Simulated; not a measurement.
# CaSe: elastic constants, part 4 of 4

Aim: the elastic tensor from the stress of slightly strained cells, and the moduli that follow. Runs: cell and atoms relaxed (PAW); elastic constants (PAW); in-plane strain -0.02, out-of-plane length and atoms relaxed (PAW); in-plane strain -0.01, out-of-plane length and atoms relaxed (PAW); in-plane strain -0.005, out-of-plane length and atoms relaxed (PAW); in-plane strain +0.005, out-of-plane length and atoms relaxed (PAW); in-plane strain +0.01, out-of-plane length and atoms relaxed (PAW); in-plane strain +0.02, out-of-plane length and atoms relaxed (PAW).

DFT PBEsol. Earlier steps stand in the parts before.

## (7) In-plane strain +0.005, out-of-plane length and atoms relaxed, PAW

The COD entry's cell or inner coordinates are ideal or old and differ from later refinements, so a difference from it is no clean test against experiment.

Input file input.yaml:

```yaml
crystal:
  lattice:
    - [2.94912283632, 2.94912283632, 0.0]
    - [-2.94912283632, 2.94912283632, 0.0]
    - [0.0, 2.94912283632, 2.92564723165]
  atoms:
    - { symbol: Ca, position: [0.0, 0.0, 0.0] }
    - { symbol: Se, position: [0.5, 0.5, 0.0] }
kpoints:
  mp_grid: { grid: [8, 8, 8] }
scf:
  occupations: { method: fixed }
hamiltonian:
  xc: pbesol
  pseudopotentials: { kind: paw }
relax:
  f_tol: 0.002
  max_steps: 80
  cell: { fix: [a, b, gamma] }
output:
  forces: true
  stress: true
  write_density: true
  write_potential: true
  elf: true
  volumetric_format: npy
```

Command:

```console
$ dft run input.yaml --threads 1 --pin off --max-ram 3072MiB --backend cpu --events-out ev --progress --plain --runs-dir out
```

Standard output, cut to the lines that bear on the results:

```text
[...]
Pseudopotentials: kind: paw
Pseudopotential: Ca, paw, valence charge 10, recommended cutoff 420 eV (normal), Ca.paw
Pseudopotential: Se, paw, valence charge 16, recommended cutoff 420 eV (normal), Se.paw
Functional definition: PBEsol
[...]
Crystal: 2 atoms, lattice volume = 50.891 Å³
Basis set: ecut = 420 eV, 965 PW (Γ), exchange–correlation on 60×60×60 points (8 copies of the dense FFT grid, shifted against one another)
[...]
  F+E_penalty+E_count = -7222.03891144 eV   max|allowed force component| = 1.578e-30 eV/Å   (the final SCF, on the basis selected at the relaxed cell)
  cell:  # Å, volume = 50.9608 Å³
    - [2.94912283632, 2.94912283632, 0.0]
    - [-2.94912283632, 2.94912283632, 0.0]
    - [0.0, 2.94912283632, 2.9296804932815057]
  atoms:
    - { symbol: Ca, position: [3.480159035885063e-49, -1.2760583131578565e-48, 0.0] }
    - { symbol: Se, position: [0.5000000000000001, 0.5000000000000001, 0.0] }
```

Run time: 6.3 s. Hardware: 1 thread of Intel Xeon Platinum 8488C (Sapphire Rapids), shared host; peak memory 0.41 GiB.

Relaxation path:

```tsv
step	energy from step 1 (eV/cell)	largest force component (eV/Å)	pressure (GPa)	volume (Å³)
1	0.0000	0.0000	-0.36	50.89
2	0.0000	0.0000	-0.43	50.96
3	0.0000	0.0000	-0.43	50.96
```

Step 1 is the start. Step 3 repeats the geometry before on a plane-wave basis chosen anew for that cell, so the energy can jump there without any move; the table keeps such jumps.

| input's cell | before | after | change |
| --- | --- | --- | --- |
| a (Å) | 4.171 | 4.171 | +0.0 % |
| b (Å) | 4.171 | 4.171 | +0.0 % |
| c (Å) | 4.154 | 4.157 | +0.1 % |
| α (°) | 59.87 | 59.89 | +0.02° |
| β (°) | 59.87 | 59.89 | +0.02° |
| volume (Å³/atom) | 25.45 | 25.48 | +0.1 % |

## (8) In-plane strain +0.01, out-of-plane length and atoms relaxed, PAW

Input file input.yaml:

```yaml
crystal:
  lattice:
    - [2.96379508923, 2.96379508923, 0.0]
    - [-2.96379508923, 2.96379508923, 0.0]
    - [0.0, 2.96379508923, 2.9168438799]
  atoms:
    - { symbol: Ca, position: [0.0, 0.0, 0.0] }
    - { symbol: Se, position: [0.5, 0.5, 0.0] }
kpoints:
  mp_grid: { grid: [8, 8, 8] }
scf:
  occupations: { method: fixed }
hamiltonian:
  xc: pbesol
  pseudopotentials: { kind: paw }
relax:
  f_tol: 0.002
  max_steps: 80
  cell: { fix: [a, b, gamma] }
output:
  forces: true
  stress: true
```

Command:

```console
$ dft run input.yaml --threads 1 --pin off --max-ram 3072MiB --backend cpu --events-out ev --progress --plain --runs-dir out
```

Standard output, cut to the lines that bear on the results:

```text
[...]
[... 4 set-up lines as earlier in the session ...]
[...]
Crystal: 2 atoms, lattice volume = 51.244 Å³
Basis set: ecut = 420 eV, 965 PW (Γ), exchange–correlation on 60×60×60 points (8 copies of the dense FFT grid, shifted against one another)
[...]
  F+E_penalty+E_count = -7222.03591165 eV   max|allowed force component| = 3.944e-30 eV/Å   (the final SCF, on the basis selected at the relaxed cell)
  cell:  # Å, volume = 51.3916 Å³
    - [2.96379508923, 2.96379508923, 0.0]
    - [-2.96379508923, 2.96379508923, 0.0]
    - [0.0, 2.96379508923, 2.925269364627509]
  atoms:
    - { symbol: Ca, position: [-1.8468962804344636e-48, -1.8468962804344636e-48, 0.0] }
    - { symbol: Se, position: [0.49999999999999994, 0.49999999999999994, 0.0] }
```

It took 5.3 s on 1 thread of Intel Xeon Platinum 8488C (Sapphire Rapids), shared host; peak memory 0.38 GiB.

Step by step:

```tsv
step	energy from step 1 (eV/cell)	largest force component (eV/Å)	pressure (GPa)	volume (Å³)
1	0.0000	0.0000	-0.68	51.24
2	-0.0001	0.0000	-0.83	51.39
3	-0.0001	0.0000	-0.83	51.39
```

Step 1 is the start. Step 3 repeats the geometry before on a plane-wave basis chosen anew for that cell, so the energy can jump there without any move; the table keeps such jumps.

| input's cell | before | after | change |
| --- | --- | --- | --- |
| a (Å) | 4.191 | 4.191 | +0.0 % |
| b (Å) | 4.191 | 4.191 | +0.0 % |
| c (Å) | 4.158 | 4.164 | +0.1 % |
| α (°) | 59.74 | 59.78 | +0.05° |
| β (°) | 59.74 | 59.78 | +0.05° |
| volume (Å³/atom) | 25.62 | 25.70 | +0.3 % |

## (9) In-plane strain +0.02, out-of-plane length and atoms relaxed, PAW

Changes to input.yaml since step 8:

```diff
@@ -2,5 +2,5 @@
   lattice:
-    - [2.96379508923, 2.96379508923, 0.0]
-    - [-2.96379508923, 2.96379508923, 0.0]
-    - [0.0, 2.96379508923, 2.9168438799]
+    - [2.99313959507, 2.99313959507, 0.0]
+    - [-2.99313959507, 2.99313959507, 0.0]
+    - [0.0, 2.99313959507, 2.8992371764]
   atoms:
```

Command:

```console
$ dft run input.yaml --threads 1 --pin off --max-ram 3072MiB --backend cpu --events-out ev --progress --plain --runs-dir out
```

Standard output:

```text
[... 7 set-up lines as earlier in the session ...]
Crystal: 2 atoms, lattice volume = 51.948 Å³
Basis set: ecut = 420 eV, 993 PW (Γ), exchange–correlation on 60×60×60 points (8 copies of the dense FFT grid, shifted against one another)
Bands: 17, of which v1, the nominal top of the filled ones, is band 13 counted from 1 (12 counted from 0)
[... 2 set-up lines as earlier in the session ...]
k-points: 59 of 512
[... 10 set-up lines as earlier in the session ...]
SCF iter   1: F=—  HF=-7222.025884 eV  |F-HF|=—  |Δ(HF+E_count)|=         —  Δρ=2.82e-3  dr2=5.64e-3  ethr=1.77e-3  ⟨swp⟩=4.3  Hψ=4824  notcnv=0  defer=27
preconditioner: auto → none  [insulator: Δε(μ)=1.885 eV  Ē_g=8.845 eV  n_scr=14 (ndim 8)  ℏωp=14.6 eV  f_vac=0.000  ε∞_Penn≈3.7]
SCF iter   2: F=—  HF=-7222.023822 eV  |F-HF|=—  |Δ(HF+E_count)|=   2.06e-3  Δρ=1.01e-3  dr2=3.33e-4  ethr=2.17e-5  ⟨swp⟩=2.2  Hψ=1962  notcnv=0  defer=115
SCF iter   3: F=—  HF=-7222.023850 eV  |F-HF|=—  |Δ(HF+E_count)|=   2.78e-5  Δρ=3.70e-4  dr2=4.44e-5  ethr=1.28e-6  ⟨swp⟩=2.1  Hψ=1554  notcnv=0  defer=117
SCF iter   4: F=—  HF=-7222.023861 eV  |F-HF|=—  |Δ(HF+E_count)|=   1.13e-5  Δρ=9.35e-5  dr2=3.08e-6  ethr=1.71e-7  ⟨swp⟩=2.2  Hψ=1320  notcnv=0  defer=5
SCF iter   5: F=—  HF=-7222.023861 eV  |F-HF|=—  |Δ(HF+E_count)|=   1.47e-7  Δρ=1.09e-5  dr2=1.00e-7  ethr=1.18e-8  ⟨swp⟩=2.1  Hψ=1766  notcnv=0  defer=1
SCF iter   6: F=-7222.023861 eV  HF=-7222.023861 eV  |F-HF|=7.56e-10  |Δ(HF+E_count)|=   2.52e-8  Δρ=2.92e-6  dr2=2.19e-9  ethr=3.85e-10  ⟨swp⟩=4.0  Hψ=2977  notcnv=0
SCF 1 converged in 6 iterations: F = -7222.023861 eV  dr2 = 2.19e-9
relax step   1: F+E_penalty+E_count = -7222.02386107 eV  Δ(F+E_penalty+E_count) = +0.000e0 eV  max|allowed force component| = 1.065e-29 eV/Å  Δτ_max = 0.0000 Å  P = -1.239 GPa  Ω = 51.948 Å³  fix = [a, b, gamma]  reactions: a -2.217, b -2.217 GPa  (6 SCF iters, dr2 threshold 1.00e-7 eV, accepted)
Crystal: 2 atoms, lattice volume = 52.257 Å³
Basis set: ecut = 420 eV, 1001 PW (Γ), exchange–correlation on 60×60×60 points (8 copies of the dense FFT grid, shifted against one another)
[... 2 set-up lines as earlier in the session ...]
iter 1 solved again at ethr=6.42e-7 eV; its pass at ethr=3.10e-3 eV (dr2=1.67e-4 eV) is discarded
SCF iter   1: F=—  HF=-7222.024595 eV  |F-HF|=—  |Δ(HF+E_count)|=         —  Δρ=5.00e-4  dr2=2.36e-4  ethr=6.42e-7  ⟨swp⟩=2.0  Hψ=5188  notcnv=0  defer=34
automatic band count: iteration 1 solves 16 bands in place of 17: the levels show a gap, and the empty bands left out lie too high to hold charge; the band table lists the bands solved (type scf.n_extra_bands for more)
preconditioner: auto → none  [insulator: Δε(μ)=1.948 eV  Ē_g=8.609 eV  n_scr=14 (ndim 8)  ℏωp=14.5 eV  f_vac=0.000  ε∞_Penn≈3.8]
SCF iter   2: F=—  HF=-7222.024509 eV  |F-HF|=—  |Δ(HF+E_count)|=   8.58e-5  Δρ=1.97e-4  dr2=2.65e-5  ethr=6.42e-7  ⟨swp⟩=2.0  Hψ=1464  notcnv=0  defer=58
SCF iter   3: F=—  HF=-7222.024501 eV  |F-HF|=—  |Δ(HF+E_count)|=   8.18e-6  Δρ=7.12e-5  dr2=3.36e-6  ethr=1.02e-7  ⟨swp⟩=2.1  Hψ=1658  notcnv=0  defer=58
SCF iter   4: F=-7222.024500 eV  HF=-7222.024500 eV  |F-HF|=6.87e-10  |Δ(HF+E_count)|=   8.65e-7  Δρ=1.64e-5  dr2=9.23e-8  ethr=7.69e-10  ⟨swp⟩=3.0  Hψ=3877  notcnv=0
SCF 2 converged in 4 iterations: F = -7222.024500 eV  dr2 = 9.23e-8
relax step   2: F+E_penalty+E_count = -7222.02449999 eV  Δ(F+E_penalty+E_count) = -6.389e-4 eV  max|allowed force component| = 7.396e-31 eV/Å  Δτ_max = 0.0000 Å  P = -1.556 GPa  Ω = 52.257 Å³  energy of the carried Pulay correction = -1.224e-5 eV  fix = [a, b, gamma]  reactions: a -2.317, b -2.317 GPa  (4 SCF iters, dr2 threshold 2.00e-7 eV, accepted)
[... 1 set-up line as earlier in the session ...]
iter 1 solved again at ethr=2.72e-7 eV; its pass at ethr=3.10e-3 eV (dr2=7.08e-5 eV) is discarded
SCF iter   1: F=—  HF=-7222.024422 eV  |F-HF|=—  |Δ(HF+E_count)|=         —  Δρ=1.92e-4  dr2=4.68e-7  ethr=2.72e-7  ⟨swp⟩=2.6  Hψ=7174  notcnv=0  defer=101
preconditioner: auto → none  [insulator: Δε(μ)=1.948 eV  Ē_g=8.846 eV  n_scr=14 (ndim 8)  ℏωp=14.5 eV  f_vac=0.000  ε∞_Penn≈3.7]
SCF iter   2: F=—  HF=-7222.024489 eV  |F-HF|=—  |Δ(HF+E_count)|=   6.75e-5  Δρ=9.58e-5  dr2=1.20e-7  ethr=1.80e-9  ⟨swp⟩=2.1  Hψ=1388  notcnv=0  defer=9
SCF iter   3: F=—  HF=-7222.024512 eV  |F-HF|=—  |Δ(HF+E_count)|=   2.26e-5  Δρ=2.98e-6  dr2=2.80e-9  ethr=4.60e-10  ⟨swp⟩=2.1  Hψ=1143  notcnv=0  defer=9
SCF iter   4: F=—  HF=-7222.024512 eV  |F-HF|=—  |Δ(HF+E_count)|=   1.27e-8  Δρ=6.77e-7  dr2=2.49e-10  ethr=1.08e-11  ⟨swp⟩=2.0  Hψ=1770  notcnv=0  defer=9
SCF iter   5: F=-7222.024512 eV  HF=-7222.024512 eV  |F-HF|=4.55e-12  |Δ(HF+E_count)|=  1.79e-10  Δρ=1.47e-7  dr2=6.16e-12  ethr=1.00e-12  ⟨swp⟩=4.0  Hψ=4761  notcnv=0
SCF 3 converged in 5 iterations: F = -7222.024512 eV  dr2 = 6.16e-12
relax step   3: F+E_penalty+E_count = -7222.02451184 eV  Δ(F+E_penalty+E_count) = -1.185e-5 eV  max|allowed force component| = 1.085e-30 eV/Å  Δτ_max = 0.0000 Å  P = -1.555 GPa  Ω = 52.257 Å³  fix = [a, b, gamma]  reactions: a -2.317, b -2.317 GPa  stress off target by 3.18e-2 GPa on what of the cell is left free  SCF on the basis re-selected at this cell (its energy is not comparable with the rows above)  (5 SCF iters)
basis re-selected at this cell: Δ(F+E_penalty+E_count) = -1.185e-5 eV, ΔP = +0.000 GPa vs the last step (what re-selecting the basis moved, of the pressure what is left beyond the Pulay correction that the steps carried, after the strain that the cell walked since its last selection, with what the two solves' SCF thresholds leave and, on support functions, any second-order correction that the steps lacked; it is no measure of the basis error at this ecutwfc). This SCF's stress stands 3.18e-2 GPa from its target on what of the cell is left free (relax.cell.stress_tol is 5.00e-2 GPa) and its largest allowed force component is 1.08e-30 eV/Å (relax.f_tol is 2.00e-3 eV/Å): within both
SCF converged after 5 iterations
Free energy (F): -7222.024512 eV
Harris-Foulkes:  -7222.024512 eV  (|F-HF|=4.55e-12)
Internal energy: -7222.024512 eV  (E = F + TS)
E sigma→0 (E₀):  -7222.024512 eV
Fermi energy:    6.861707 eV
--- Per-component energies (eV) ---
  E_band       = -516.420481
  E_kinetic    = 397.724227
  E_local      = -3220.215377  (includes V_loc(G=0)·N_el)
  E_nonlocal   = -529.143339
  E_hartree    = 1475.573198
  E_xc         = -240.353336
  E_vxc        = -270.008158  (∫ρ·V_xc dr)
  E_paw        = -2704.050003  (= ΣΔE_a)
  E_vpaw       = 154.076459  (= ΣTr[D̂ρ^β])
  E_aug_tail   = -0.000598  (compensation charges beyond the density's cutoff)
  E_ewald      = -2402.686528
  E_core_change = 1.127245  (= ΣΔE_core)
  E_smearing   = -0.000000  (= −TS)
  E_closure    = -0.000000  (closes the sum)
  Σ components = -7222.024512   (vs F -7222.024512, Δ=0.00e0)
--- Forces (eV/Å), atoms counted from 1 ---
  atom   1  Ca     0.00000000    -0.00000000     0.00000000
  atom   2  Se    -0.00000000     0.00000000     0.00000000
  max |Σ_I F_I| component: 1.90e-30 eV/Å
--- Stress (GPa, compression-positive) ---
       -2.317214       0.000000       0.000000
       -0.000000      -2.317214       0.000000
        0.000000       0.000000      -0.031812
  P = ⅓ Tr σ = -1.5554 GPa (-15.554 kbar)
--- Relaxed structure (2 steps of the walk, 2 accepted, 1 SCFs on fresh bases) ---
  F+E_penalty+E_count = -7222.02451184 eV   max|allowed force component| = 1.085e-30 eV/Å   (the final SCF, on the basis selected at the relaxed cell)
  cell:  # Å, volume = 52.2572 Å³
    - [2.99313959507, 2.99313959507, -9.26963882982996e-34]
    - [-2.99313959507, 2.99313959507, 1.54493980497166e-33]
    - [-1.197176884165805e-33, 2.99313959507, 2.916500142663279]
  atoms:
    - { symbol: Ca, position: [9.922496699639253e-36, -9.922496699727034e-36, -3.0885345536808174e-84] }
    - { symbol: Se, position: [0.5, 0.5, 2.1382117680737565e-50] }
```

Wall time 5.9 s (1 thread of Intel Xeon Platinum 8488C (Sapphire Rapids), shared host); peak memory 0.41 GiB.

Relaxation path:

```tsv
step	energy from step 1 (eV/cell)	largest force component (eV/Å)	pressure (GPa)	volume (Å³)
1	0.0000	0.0000	-1.24	51.95
2	-0.0006	0.0000	-1.56	52.26
3	-0.0007	0.0000	-1.56	52.26
```

Step 1 is the start. Step 3 repeats the geometry before on a plane-wave basis chosen anew for that cell, so the energy can jump there without any move; the table keeps such jumps.

| input's cell | before | after | change |
| --- | --- | --- | --- |
| a (Å) | 4.233 | 4.233 | +0.0 % |
| b (Å) | 4.233 | 4.233 | +0.0 % |
| c (Å) | 4.167 | 4.179 | +0.3 % |
| α (°) | 59.48 | 59.57 | +0.10° |
| β (°) | 59.48 | 59.57 | +0.10° |
| volume (Å³/atom) | 25.97 | 26.13 | +0.6 % |

## (10) Side by side

| run | C11 | C12 | C44 | K | G | E | Poisson ratio |
| --- | --- | --- | --- | --- | --- | --- | --- |
| elastic constants, PAW | 118.2 | 18.9 | 27.3 | 52.0 | 34.8 | 85.4 | 0.226 |

Constants and moduli in GPa; K, G and E are Hill averages.

## (11) Results

The summary covers parts 1 to 4.

| quantity | value |
| --- | --- |
| C11 (PAW) | 118 GPa |
| C12 (PAW) | 19 GPa |
| C44 (PAW) | 27 GPa |
| bulk, shear and Young's modulus | 52, 35, 85 GPa |
| Debye temperature from sound speeds | 332 K |
| universal anisotropy index | 0.44 |

**Reading.** All eigenvalues are positive, so the crystal is mechanically stable; by PAW K = 52 and G = 35 GPa, K/G = 1.49, on the brittle side of Pugh's rough line at 1.75, which was drawn for metals. Young's modulus runs from 70 to 113 GPa with direction. Cautions: frozen-core PAW files fitted under PBE, their cores solved anew for the functional of the run.
